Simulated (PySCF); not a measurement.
**TiOF2 (SMILES [O]=[Ti]([F])[F]) at revPBE/cc-pVDZ**

What is the vertical singlet–triplet gap of TiOF2 at revPBE/cc-pVDZ? The job is set up through a Python script.

The results are computed with PySCF 2.14.0.

6 further runs of the same task are left out: 2 that didn't finish, 4 set aside as unsound or not needed.

### Step 1. The structure to begin with

TiOF2 has 4 atoms, charge 0, and is taken as a singlet. As SMILES, `[O]=[Ti]([F])[F]`. Geometry: a GFN2-xTB relaxation, a rough one for these elements and not checked as a minimum.

Bond lengths: O1–Ti2 1.596 Å, Ti2–F3 1.722 Å, Ti2–F4 1.721 Å. Angles: O1–Ti2–F3 111.7°, O1–Ti2–F4 111.8°, F3–Ti2–F4 113.6°.

### Step 2. A single-point energy at revPBE/cc-pVDZ

File run.py:

```python
from pyscf import gto, dft

mol = gto.M(
    atom='''
O      0.238219     0.958923     2.768921
Ti    -0.573589    -0.313902     0.156885
F      1.574917    -2.559653    -0.808878
F     -1.239547     1.914652    -2.116928
''',
    verbose=4,
    basis='cc-pvdz',
    max_memory=1860,
    spin=0,
    unit='bohr',
)

mf = dft.RKS(mol)
mf.xc = 'revpbe'
mf.conv_tol = 1e-10
mf.grids.level = 5
mf.kernel()
if not mf.converged:
    mf = mf.newton().run(mf.mo_coeff, mf.mo_occ)

energy = mf.e_tot
print('Final energy', energy)
```

On the command line:

```sh
$ OMP_NUM_THREADS=1 python run.py
```

The program printed:

```text
PySCF version 2.14.0

[INPUT] num. atoms = 4
[INPUT] num. electrons = 48
[INPUT] charge = 0
[INPUT] spin (= nelec alpha-beta = 2S) = 0
[INPUT] symmetry False subgroup None
[INPUT] Mole.unit = bohr
[INPUT] Symbol           X                Y                Z      unit          X                Y                Z       unit  Magmom
[INPUT]  1 O      0.126060066008   0.507440198627   1.465249892038 AA    0.238219000000   0.958923000000   2.768921000000 Bohr   0.0
[INPUT]  2 Ti    -0.303530227234  -0.166109784862   0.083019966735 AA   -0.573589000000  -0.313902000000   0.156885000000 Bohr   0.0
[INPUT]  3 F      0.833410185490  -1.354510035463  -0.428039804015 AA    1.574917000000  -2.559653000000  -0.808878000000 Bohr   0.0
[INPUT]  4 F     -0.655940024264   1.013190205242  -1.120230054758 AA   -1.239547000000   1.914652000000  -2.116928000000 Bohr   0.0

nuclear repulsion = 222.651598083377
number of shells = 22
number of NR pGTOs = 200
number of NR cGTOs = 85
basis = cc-pvdz
ecp = {}

******** <class 'pyscf.dft.rks.RKS'> ********
method = RKS
initial guess = minao
damping factor = 0
level_shift factor = 0
DIIS = <class 'pyscf.scf.diis.CDIIS'>
diis_start_cycle = 1
diis_space = 8
diis_damp = 0
SCF conv_tol = 1e-10
SCF conv_tol_grad = None
SCF max_cycles = 50
direct_scf = True
direct_scf_tol = 1e-13
XC library pyscf.dft.libxc version 7.0.0
    S. Lehtola, C. Steigemann, M. J.T. Oliveira, and M. A.L. Marques.,  SoftwareX 7, 1–5 (2018)
XC functionals = revpbe
    Y. Zhang and W. Yang.,  Phys. Rev. Lett. 80, 890 (1998)
    J. P. Perdew, K. Burke, and M. Ernzerhof.,  Phys. Rev. Lett. 77, 3865 (1996)
    J. P. Perdew, K. Burke, and M. Ernzerhof.,  Phys. Rev. Lett. 78, 1396 (1997)
radial grids:
    Treutler-Ahlrichs [JCP 102, 346 (1995); DOI:10.1063/1.469408] (M4) radial grids

becke partition: Becke, JCP 88, 2547 (1988); DOI:10.1063/1.454033
pruning grids: <function nwchem_prune>
grids dens level: 5
symmetrized grids: False
atomic radii adjust function: <function treutler_atomic_radii_adjust>
small_rho_cutoff = 0
Set gradient conv threshold to 1e-05
Initial guess from minao.
tot grids = 176016
init E= -1124.38800526189
  HOMO = -0.456995876628505  LUMO = -0.179807396673526  gap/eV = 7.54268
cycle= 1 E= -1123.96136804271  delta_E= 0.427  |g|= 1.54  |ddm|=  6.3
  HOMO = -0.207466419910019  LUMO = -0.184961003995546  gap/eV = 0.61240
cycle= 2 E= -1107.6034817164  delta_E= 16.4  |g|= 8.38  |ddm|= 11.8
  HOMO = -0.161946054955669  LUMO = -0.10496182158521  gap/eV = 1.55062
cycle= 3 E= -1124.00662470736  delta_E= -16.4  |g|= 1.54  |ddm|= 13.7
  HOMO = -0.304635285102759  LUMO = -0.171195026050596  gap/eV = 3.63109
cycle= 4 E= -1124.35321852333  delta_E= -0.347  |g|= 0.585  |ddm|= 3.39
  HOMO = -0.273157450601079  LUMO = -0.162552239686562  gap/eV = 3.00972
cycle= 5 E= -1124.37218343591  delta_E= -0.019  |g|= 0.515  |ddm|= 0.713
  HOMO = -0.265916658548335  LUMO = -0.149677181073057  gap/eV = 3.16304
cycle= 6 E= -1124.40163500311  delta_E= -0.0295  |g|= 0.321  |ddm|= 0.587
  HOMO = -0.277568671745655  LUMO = -0.146466904370752  gap/eV = 3.56746
cycle= 7 E= -1124.42013302636  delta_E= -0.0185  |g|= 0.0365  |ddm|= 0.228
  HOMO = -0.278624076911052  LUMO = -0.145880861024919  gap/eV = 3.61213
cycle= 8 E= -1124.42037499585  delta_E= -0.000242  |g|= 0.00834  |ddm|= 0.0406
  HOMO = -0.278742166405467  LUMO = -0.145766856731656  gap/eV = 3.61844
cycle= 9 E= -1124.42038536751  delta_E= -1.04e-05  |g|= 0.00352  |ddm|= 0.00976
  HOMO = -0.278751666151299  LUMO = -0.145728969101071  gap/eV = 3.61973
cycle= 10 E= -1124.42038735524  delta_E= -1.99e-06  |g|= 0.00131  |ddm|= 0.00385
  HOMO = -0.278720274269259  LUMO = -0.145768016715972  gap/eV = 3.61782
cycle= 11 E= -1124.4203877038  delta_E= -3.49e-07  |g|= 6.86e-05  |ddm|= 0.0016
  HOMO = -0.278720432945977  LUMO = -0.14576993249524  gap/eV = 3.61777
cycle= 12 E= -1124.42038770446  delta_E= -6.57e-10  |g|= 3.07e-05  |ddm|= 0.000308
  HOMO = -0.278721208907806  LUMO = -0.145769647319427  gap/eV = 3.61780
cycle= 13 E= -1124.42038770465  delta_E= -1.93e-10  |g|= 4.65e-06  |ddm|= 2.97e-05
  HOMO = -0.278721485349007  LUMO = -0.145769645555218  gap/eV = 3.61780
cycle= 14 E= -1124.42038770465  delta_E= -9.09e-13  |g|= 1.35e-06  |ddm|= 9e-06
  HOMO = -0.278721127207522  LUMO = -0.145769785133126  gap/eV = 3.61779
Extra cycle  E= -1124.42038770464  delta_E= 1.23e-11  |g|= 7.8e-06  |ddm|= 8.51e-06
converged SCF energy = -1124.42038770464
Final energy -1124.4203877046373
```

Run time: 11 s. Hardware: 1 thread of AMD EPYC 9R45 (Zen 5), shared host; peak memory 0.43 GiB.

### Step 3. The triplet at the same level

File input.py:

```python
from pyscf import gto, dft

mol = gto.M(
    atom=[
    ('O', (0.126060, 0.507440, 1.465250)),
    ('Ti', (-0.303530, -0.166110, 0.083020)),
    ('F', (0.833410, -1.354510, -0.428040)),
    ('F', (-0.655940, 1.013190, -1.120230)),
],
    verbose=3,
    spin=2,
    max_memory=1860,
    basis='cc-pvdz',
)

mf = dft.UKS(mol, xc='revpbe')
mf.conv_tol = 1e-10
mf.grids.level = 5
mf.kernel()
if not mf.converged:
    mf = mf.newton().run(mf.mo_coeff, mf.mo_occ)

e_final = mf.e_tot
print('E = %.10f Eh' % e_final)
```

On the command line:

```sh
$ OMP_NUM_THREADS=1 python input.py
```

The program printed:

```text
WARN: HOMO -0.179807399979888 >= LUMO -0.456995878453531

WARN: HOMO -0.174177318025315 >= LUMO -0.185834387407463

WARN: HOMO -0.104119582619798 >= LUMO -0.24000594767195

WARN: HOMO -0.173807111069628 >= LUMO -0.332978669081649

WARN: HOMO -0.16984457227421 >= LUMO -0.309982198370709

WARN: HOMO -0.156752353336588 >= LUMO -0.312170822852196

WARN: HOMO -0.154985468669674 >= LUMO -0.310017841179961

WARN: HOMO -0.155621700648516 >= LUMO -0.309919826894072

WARN: HOMO -0.155719430895749 >= LUMO -0.309943135724586

WARN: HOMO -0.155915557728918 >= LUMO -0.30997924232395

WARN: HOMO -0.155873998698242 >= LUMO -0.309960418377452

WARN: HOMO -0.155868908378968 >= LUMO -0.309955271257185

WARN: HOMO -0.155868524260789 >= LUMO -0.309952812775807

WARN: HOMO -0.155870247113443 >= LUMO -0.309955134739169

WARN: HOMO -0.155869667472117 >= LUMO -0.309954685487451

WARN: HOMO -0.155869883994253 >= LUMO -0.309954487319626

converged SCF energy = -1124.27915889341  <S^2> = 2.0025916  2S+1 = 3.0017272
E = -1124.2791588934 Eh
```

Run time: 15 s. Hardware: 1 thread of AMD EPYC 9R45 (Zen 5), shared host; peak memory 0.44 GiB.

### Step 4. Outcome

At revPBE/cc-pVDZ:

| quantity | value |
| --- | --- |
| singlet: total energy | -1124.42039 Eh |
| singlet: dipole moment | 3.78 D |
| singlet: HOMO energy | -7.58 eV |
| singlet: LUMO energy | -3.97 eV |
| singlet: HOMO–LUMO gap | 3.62 eV |
| triplet: total energy | -1124.27916 Eh |
| triplet: dipole moment | 0.91 D |
| triplet: HOMO energy (highest over α and β) | -4.24 eV |
| triplet: ⟨S²⟩ | 2.003 |
| vertical energy of the triplet above the singlet | 3.843 eV |

At this shape the triplet lies 3.84 eV (371 kJ/mol) above the singlet. Mulliken charges (singlet) run from -0.26 on F3 to +0.78 on Ti2; they depend strongly on the basis. Mulliken charges (triplet) run from -0.23 on F3 to +0.57 on Ti2.
